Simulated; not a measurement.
# TaAgO3: one atom moved over a plane

Aim: for TaAgO3, map the energy of atom 3 (O) over a plane.

Program: an electronic-structure code. Level of theory: DFT PBE, scalar-relativistic, plane waves, PAW. These are calculated values, not measurements.

## Step 1: The structure to begin with

It takes space group Pm-3m (No. 221, cubic). Conventional cell: a = 3.999 Å, b = 3.999 Å, c = 3.999 Å, α = 90.00°, β = 90.00°, γ = 90.00°. Ta (site symmetry m-3m) has 6 O at 2.00 Å as nearest neighbours. Ag (site symmetry m-3m) has 12 O at 2.83 Å as nearest neighbours. Around O (site symmetry 4/mmm) lie 2 Ta at 2.00 Å and 4 Ag at 2.83 Å.

Structure file:

```xyz
5
Lattice="3.9994 0.0000 0.0000 0.0000 3.9994 0.0000 0.0000 0.0000 3.9994" Properties=species:S:1:pos:R:3 pbc="T T T"
Ta    0.0000    0.0000    0.0000
Ag    1.9997    1.9997    1.9997
O     0.0000    0.0000    1.9997
O     0.0000    1.9997    0.0000
O     1.9997    0.0000    0.0000
```

Source of the structure: the Materials Project (structure only).

## Step 2: Probe: one point at the start

input.yaml reads:

```yaml
crystal:
  lattice:
    - [3.99937, 0.0, 0.0]
    - [0.0, 3.99937, 0.0]
    - [0.0, 0.0, 3.99937]
  atoms:
    - { symbol: Ta, position: [0.0, 0.0, 0.0] }
    - { symbol: Ag, position: [0.5, 0.5, 0.5] }
    - { symbol: O, position: [0.0, 0.0, 0.5] }
    - { symbol: O, position: [0.0, 0.5, 0.0] }
    - { symbol: O, position: [0.5, 0.0, 0.0] }
basis:
  ecutwfc: 420
kpoints:
  mp_grid: { grid: [4, 4, 4] }
hamiltonian:
  xc: pbe
scf:
  occupations: { method: gaussian, width: 0.1 }
output:
  forces: true
  stress: true
  eigenvalues: true
```

What it wrote, shortened:

```text
[...]
SCF converged after 6 iterations
Free energy (F): -19227.509913 eV
[...]
E sigma→0 (E₀):  -19227.509913 eV
Fermi energy:    11.391229 eV
[...]
--- Forces (eV/Å), atoms counted from 1 ---
  atom   1  Ta    -0.00000000     0.00000000    -0.00000000
  atom   2  Ag     0.00000000    -0.00000000     0.00000000
  atom   3  O      0.00000000     0.00000000     0.00000000
  atom   4  O      0.00000000     0.00000000     0.00000000
  atom   5  O     -0.00000000    -0.00000000     0.00000000
[...]
--- Stress (GPa, compression-positive) ---
       -0.935842       0.000000       0.000000
        0.000000      -0.935842       0.000000
        0.000000       0.000000      -0.935842
  P = ⅓ Tr σ = -0.9358 GPa (-9.358 kbar)
--- Band table (eV; the first three rows and the last of 10) ---
[...]
```

Wall time 1.5 s (1 thread of an Arm CPU, shared host); peak memory 0.31 GiB.

No relaxation comes first: the listed cell is the starting point.

## Step 3: The undisturbed cell

input.yaml: that of step 2 with these lines changed.

```diff
@@ -14,3 +14,3 @@
 kpoints:
-  mp_grid: { grid: [4, 4, 4] }
+  mp_grid: { grid: [8, 8, 8] }
 hamiltonian:
@@ -18,3 +18,3 @@
 scf:
-  occupations: { method: gaussian, width: 0.1 }
+  occupations: { method: gaussian, width: 0.05 }
 output:
```

What it wrote, shortened:

```text
Warning: RAYON_NUM_THREADS=1 ignored (pool sized by the plan → 1); use --threads N
[...]
Pseudopotentials: kind: paw
Pseudopotential: Ta, paw, valence charge 13, recommended cutoff 420 eV (normal), Ta.paw
Pseudopotential: Ag, paw, valence charge 19, recommended cutoff 420 eV (normal), Ag.paw
Pseudopotential: O, paw, valence charge 6, recommended cutoff 420 eV (normal), O.paw
Functional definition: PBE
[...]
Crystal: 5 atoms, lattice volume = 63.970 Å³
Basis set: ecut = 420 eV, 1237 PW (Γ), exchange–correlation on 54×54×54 points (8 copies of the dense FFT grid, shifted against one another)
Bands: 30, of which v1, the nominal top of the filled ones, is band 25 counted from 1 (24 counted from 0)
Symmetry: 48 space group operations
Space group: Pm-3m (ITA 221), of the structure as read, at distance tolerance 4.0e-5 Å
k-points: 35 of 512
[...]
SCF iter   1: F=—  HF=-19227.530574 eV  |F-HF|=—  |Δ(HF+E_count)|=         —  Δρ=1.40e-3  dr2=5.01e-4  ethr=1.77e-3  ⟨swp⟩=5.7  Hψ=3982  notcnv=0
[...]
SCF iter   6: F=-19227.531337 eV  HF=-19227.531337 eV  |F-HF|=1.10e-8  |Δ(HF+E_count)|=   2.43e-7  Δρ=5.51e-6  dr2=9.92e-9  ethr=2.00e-10  ⟨swp⟩=5.0  Hψ=3683  notcnv=0
[...]
SCF converged after 6 iterations
Free energy (F): -19227.531337 eV
[...]
E sigma→0 (E₀):  -19227.531337 eV
Fermi energy:    11.385684 eV
[...]
--- Forces (eV/Å), atoms counted from 1 ---
  atom   1  Ta    -0.00000000     0.00000000     0.00000000
  atom   2  Ag    -0.00000000     0.00000000     0.00000000
  atom   3  O      0.00000000     0.00000000     0.00000000
  atom   4  O      0.00000000     0.00000000     0.00000000
  atom   5  O     -0.00000000    -0.00000000     0.00000000
[...]
--- Stress (GPa, compression-positive) ---
       -0.954635       0.000000      -0.000000
       -0.000000      -0.954635       0.000000
       -0.000000       0.000000      -0.954635
  P = ⅓ Tr σ = -0.9546 GPa (-9.546 kbar)
--- Band table (eV; the first three rows and the last of 35) ---
[...]
```

Run time: 3.8 s. Hardware: 1 thread of an Arm CPU, shared host; peak memory 0.35 GiB.

The reference gives a free energy of -19227.5313 eV, pressure -0.95 GPa, largest force 0.000 eV/Å and gap on the mesh 1.72 eV.

## Step 4: Setting up one atom moved over a plane

Atom 3 (O) is moved by p along (1.000, 0.000, 0.000) and q along (0.000, 1.000, 0.000) (Å), all else fixed; its images in the other cells move with it. Points alike by symmetry are run once.

## Step 5: p = -0.600, q = -0.600

input.yaml: that of step 3 with these lines changed.

```diff
@@ -8,3 +8,3 @@
     - { symbol: Ag, position: [0.5, 0.5, 0.5] }
-    - { symbol: O, position: [0.0, 0.0, 0.5] }
+    - { symbol: O, position: [-0.1500236287, -0.1500236287, 0.5] }
     - { symbol: O, position: [0.0, 0.5, 0.0] }
```

What it wrote, shortened:

```text
Warning: RAYON_NUM_THREADS=1 ignored (pool sized by the plan → 1); use --threads N
[...]
[... 5 set-up lines as earlier in the session ...]
[...]
Crystal: 5 atoms, lattice volume = 63.970 Å³
Basis set: ecut = 420 eV, 1237 PW (Γ), exchange–correlation on 54×54×54 points (8 copies of the dense FFT grid, shifted against one another)
Bands: 30, of which v1, the nominal top of the filled ones, is band 25 counted from 1 (24 counted from 0)
Symmetry: 4 space group operations
Space group: Amm2 (ITA 38), of the structure as read, at distance tolerance 4.0e-5 Å
k-points: 105 of 512 (time reversal used)
[...]
SCF iter   1: F=—  HF=-19225.904385 eV  |F-HF|=—  |Δ(HF+E_count)|=         —  Δρ=3.48e-3  dr2=5.35e-3  ethr=1.77e-3  ⟨swp⟩=6.1  Hψ=12056  notcnv=0
[...]
SCF iter   6: F=-19225.905962 eV  HF=-19225.905962 eV  |F-HF|=2.08e-9  |Δ(HF+E_count)|=   2.20e-7  Δρ=9.58e-6  dr2=3.96e-8  ethr=2.00e-10  ⟨swp⟩=5.8  Hψ=12705  notcnv=0
[...]
SCF converged after 6 iterations
Free energy (F): -19225.905962 eV
[...]
E sigma→0 (E₀):  -19225.905962 eV
Fermi energy:    11.626026 eV
[...]
--- Forces (eV/Å), atoms counted from 1 ---
  atom   1  Ta    -0.54522157    -0.54522157     0.00000000
  atom   2  Ag    -2.03480550    -2.03480550     0.00000000
  atom   3  O      3.97482892     3.97482892     0.00000000
  atom   4  O      0.74542948    -2.14028897     0.00000000
  atom   5  O     -2.14028897     0.74542948     0.00000000
[...]
--- Stress (GPa, compression-positive) ---
        1.363497       0.729414       0.000000
        0.729414       1.363497       0.000000
        0.000000       0.000000      -6.428503
  P = ⅓ Tr σ = -1.2338 GPa (-12.338 kbar)
--- Band table (eV; the first three rows and the last of 105) ---
[...]
```

It took 21 s on 1 thread of an Arm CPU, shared host; peak memory 0.46 GiB.

## Step 6: p = -0.600, q = 0.000

input.yaml: that of step 5 with these lines changed.

```diff
@@ -8,3 +8,3 @@
     - { symbol: Ag, position: [0.5, 0.5, 0.5] }
-    - { symbol: O, position: [-0.1500236287, -0.1500236287, 0.5] }
+    - { symbol: O, position: [-0.1500236287, 0.0, 0.5] }
     - { symbol: O, position: [0.0, 0.5, 0.0] }
```

What it wrote, shortened:

```text
Warning: RAYON_NUM_THREADS=1 ignored (pool sized by the plan → 1); use --threads N
[...]
[... 5 set-up lines as earlier in the session ...]
[...]
Crystal: 5 atoms, lattice volume = 63.970 Å³
Basis set: ecut = 420 eV, 1237 PW (Γ), exchange–correlation on 54×54×54 points (8 copies of the dense FFT grid, shifted against one another)
Bands: 30, of which v1, the nominal top of the filled ones, is band 25 counted from 1 (24 counted from 0)
[... 1 set-up line as earlier in the session ...]
Space group: Pmm2 (ITA 25), of the structure as read, at distance tolerance 4.0e-5 Å
k-points: 125 of 512 (time reversal used)
[...]
SCF iter   1: F=—  HF=-19226.872188 eV  |F-HF|=—  |Δ(HF+E_count)|=         —  Δρ=3.04e-3  dr2=4.15e-3  ethr=1.77e-3  ⟨swp⟩=5.9  Hψ=14307  notcnv=0
[...]
SCF iter   6: F=-19226.873074 eV  HF=-19226.873074 eV  |F-HF|=5.02e-10  |Δ(HF+E_count)|=   9.40e-8  Δρ=9.16e-6  dr2=4.90e-8  ethr=2.00e-10  ⟨swp⟩=5.8  Hψ=14863  notcnv=0
[...]
SCF converged after 6 iterations
Free energy (F): -19226.873074 eV
[...]
E sigma→0 (E₀):  -19226.873074 eV
Fermi energy:    11.570007 eV
[...]
--- Forces (eV/Å), atoms counted from 1 ---
  atom   1  Ta    -0.08434799     0.00000000     0.00000000
  atom   2  Ag    -0.22142133     0.00000000     0.00000000
  atom   3  O      2.47371095     0.00000000     0.00000000
  atom   4  O      0.55869026     0.00000000     0.00000000
  atom   5  O     -2.72663659     0.00000000     0.00000000
[...]
--- Stress (GPa, compression-positive) ---
       -2.980375       0.000000       0.000000
        0.000000      -2.642492       0.000000
        0.000000       0.000000      -4.941009
  P = ⅓ Tr σ = -3.5213 GPa (-35.213 kbar)
--- Band table (eV; the first three rows and the last of 125) ---
[...]
```

It took 24 s on 1 thread of an Arm CPU, shared host; peak memory 0.48 GiB.

## Step 7: Point p = -0.600, q = -0.300

input.yaml: that of step 6 with these lines changed.

```diff
@@ -8,3 +8,3 @@
     - { symbol: Ag, position: [0.5, 0.5, 0.5] }
-    - { symbol: O, position: [-0.1500236287, 0.0, 0.5] }
+    - { symbol: O, position: [-0.1500236287, -0.0750118144, 0.5] }
     - { symbol: O, position: [0.0, 0.5, 0.0] }
```

What it wrote, shortened:

```text
Warning: RAYON_NUM_THREADS=1 ignored (pool sized by the plan → 1); use --threads N
[...]
[... 5 set-up lines as earlier in the session ...]
[...]
Crystal: 5 atoms, lattice volume = 63.970 Å³
Basis set: ecut = 420 eV, 1237 PW (Γ), exchange–correlation on 54×54×54 points (8 copies of the dense FFT grid, shifted against one another)
Bands: 30, of which v1, the nominal top of the filled ones, is band 25 counted from 1 (24 counted from 0)
Symmetry: 2 space group operations
Space group: Pm (ITA 6), of the structure as read, at distance tolerance 4.0e-5 Å
k-points: 170 of 512 (time reversal used)
[...]
SCF iter   1: F=—  HF=-19226.677932 eV  |F-HF|=—  |Δ(HF+E_count)|=         —  Δρ=3.21e-3  dr2=4.62e-3  ethr=1.77e-3  ⟨swp⟩=6.0  Hψ=19524  notcnv=0
[...]
SCF iter   7: F=-19226.678759 eV  HF=-19226.678759 eV  |F-HF|=1.82e-9  |Δ(HF+E_count)|=  9.35e-10  Δρ=3.45e-6  dr2=8.14e-9  ethr=2.00e-10  ⟨swp⟩=4.2  Hψ=16674  notcnv=0
[...]
SCF converged after 7 iterations
Free energy (F): -19226.678759 eV
[...]
E sigma→0 (E₀):  -19226.678759 eV
Fermi energy:    11.558153 eV
[...]
--- Forces (eV/Å), atoms counted from 1 ---
  atom   1  Ta    -0.23260891    -0.08401117     0.00000000
  atom   2  Ag    -0.55514981    -0.60422260     0.00000000
  atom   3  O      2.73197032     1.41556088     0.00000000
  atom   4  O      0.60123214    -1.17749094     0.00000000
  atom   5  O     -2.54545937     0.45013950     0.00000000
[...]
--- Stress (GPa, compression-positive) ---
       -2.458915      -1.272623       0.000000
       -1.272623      -1.452122       0.000000
        0.000000       0.000000      -6.025099
  P = ⅓ Tr σ = -3.3120 GPa (-33.120 kbar)
--- Band table (eV; the first three rows and the last of 170) ---
[...]
```

Run time: 37 s. Hardware: 1 thread of an Arm CPU, shared host; peak memory 0.54 GiB.

## Step 8: p = -0.300, q = 0.000

input.yaml: that of step 7 with these lines changed.

```diff
@@ -8,3 +8,3 @@
     - { symbol: Ag, position: [0.5, 0.5, 0.5] }
-    - { symbol: O, position: [-0.1500236287, -0.0750118144, 0.5] }
+    - { symbol: O, position: [-0.0750118144, 0.0, 0.5] }
     - { symbol: O, position: [0.0, 0.5, 0.0] }
```

What it wrote, shortened:

```text
[...]
SCF converged after 6 iterations
Free energy (F): -19227.388455 eV
[...]
E sigma→0 (E₀):  -19227.388455 eV
Fermi energy:    11.428859 eV
[...]
--- Forces (eV/Å), atoms counted from 1 ---
  atom   1  Ta     0.14913949     0.00000000     0.00000000
  atom   2  Ag    -0.05577335     0.00000000     0.00000000
  atom   3  O      1.02285131     0.00000000     0.00000000
  atom   4  O      0.33776235     0.00000000     0.00000000
  atom   5  O     -1.45395331     0.00000000     0.00000000
[...]
--- Stress (GPa, compression-positive) ---
       -1.270244       0.000000       0.000000
        0.000000      -1.603676       0.000000
        0.000000       0.000000      -3.253868
  P = ⅓ Tr σ = -2.0426 GPa (-20.426 kbar)
--- Band table (eV; the first three rows and the last of 125) ---
[...]
```

Wall time 24 s (1 thread of an Arm CPU, shared host); peak memory 0.48 GiB.

## Step 9: p = -0.300, q = -0.300

input.yaml: that of step 8 with these lines changed.

```diff
@@ -8,3 +8,3 @@
     - { symbol: Ag, position: [0.5, 0.5, 0.5] }
-    - { symbol: O, position: [-0.0750118144, 0.0, 0.5] }
+    - { symbol: O, position: [-0.0750118144, -0.0750118144, 0.5] }
     - { symbol: O, position: [0.0, 0.5, 0.0] }
```

What it wrote, shortened:

```text
[...]
SCF converged after 6 iterations
Free energy (F): -19227.236407 eV
[...]
E sigma→0 (E₀):  -19227.236407 eV
Fermi energy:    11.432835 eV
[...]
--- Forces (eV/Å), atoms counted from 1 ---
  atom   1  Ta     0.06926876     0.06926876     0.00000000
  atom   2  Ag    -0.15535397    -0.15535397     0.00000000
  atom   3  O      1.08601287     1.08601287     0.00000000
  atom   4  O      0.36720745    -1.36712132     0.00000000
  atom   5  O     -1.36712132     0.36720745     0.00000000
[...]
--- Stress (GPa, compression-positive) ---
       -1.636554      -1.191452       0.000000
       -1.191452      -1.636554       0.000000
        0.000000       0.000000      -4.930092
  P = ⅓ Tr σ = -2.7344 GPa (-27.344 kbar)
--- Band table (eV; the first three rows and the last of 105) ---
[...]
```

Wall time 20 s (1 thread of an Arm CPU, shared host); peak memory 0.46 GiB.

## Step 10: The scan collected

Energy above the undisturbed cell in eV/cell; points alike by symmetry are filled in, and a dash was not computed:

```csv
p \ q,-0.600,-0.300,0.000,0.300,0.600
-0.600,1.625,0.853,0.658,0.853,1.625
-0.300,0.853,0.295,0.143,0.295,0.853
0.000,0.658,0.143,0.000,0.143,0.658
0.300,0.853,0.295,0.143,0.295,0.853
0.600,1.625,0.853,0.658,0.853,1.625
```

Pressure in GPa:

| p \ q | -0.600 | -0.300 | 0.000 | 0.300 | 0.600 |
| --- | --- | --- | --- | --- | --- |
| -0.600 | -1.2 | -3.3 | -3.5 | -3.3 | -1.2 |
| -0.300 | -3.3 | -2.7 | -2.0 | -2.7 | -3.3 |
| 0.000 | -3.5 | -2.0 | -1.0 | -2.0 | -3.5 |
| 0.300 | -3.3 | -2.7 | -2.0 | -2.7 | -3.3 |
| 0.600 | -1.2 | -3.3 | -3.5 | -3.3 | -1.2 |

Gap on the mesh in eV:

| p \ q | -0.600 | -0.300 | 0.000 | 0.300 | 0.600 |
| --- | --- | --- | --- | --- | --- |
| -0.600 | 0.86 | 1.28 | 1.34 | 1.28 | 0.86 |
| -0.300 | 1.28 | 1.65 | 1.67 | 1.65 | 1.28 |
| 0.000 | 1.34 | 1.67 | 1.72 | 1.67 | 1.34 |
| 0.300 | 1.28 | 1.65 | 1.67 | 1.65 | 1.28 |
| 0.600 | 0.86 | 1.28 | 1.34 | 1.28 | 0.86 |

## Step 11: Results

| quantity | value |
| --- | --- |
| highest point | 1.625 eV/cell at (p, q) = (-0.600, -0.600) |
| lowest point away from the origin | 0.143 eV/cell at (-0.300, 0.000) |

The undisturbed cell is the lowest computed point. The gap on the mesh runs from 0.86 to 1.72 eV over the map. Spin-orbit coupling is left out, which matters for the bands of Ta.

These are semilocal Kohn-Sham gaps, which aren't the measured quantity. Such gaps usually fall short of the measured ones.

Hardware used for the timed runs behind this: 1 to 4 threads of Arm Neoverse V2 (where recorded). Some machines were shared with other jobs. The program was a development build.
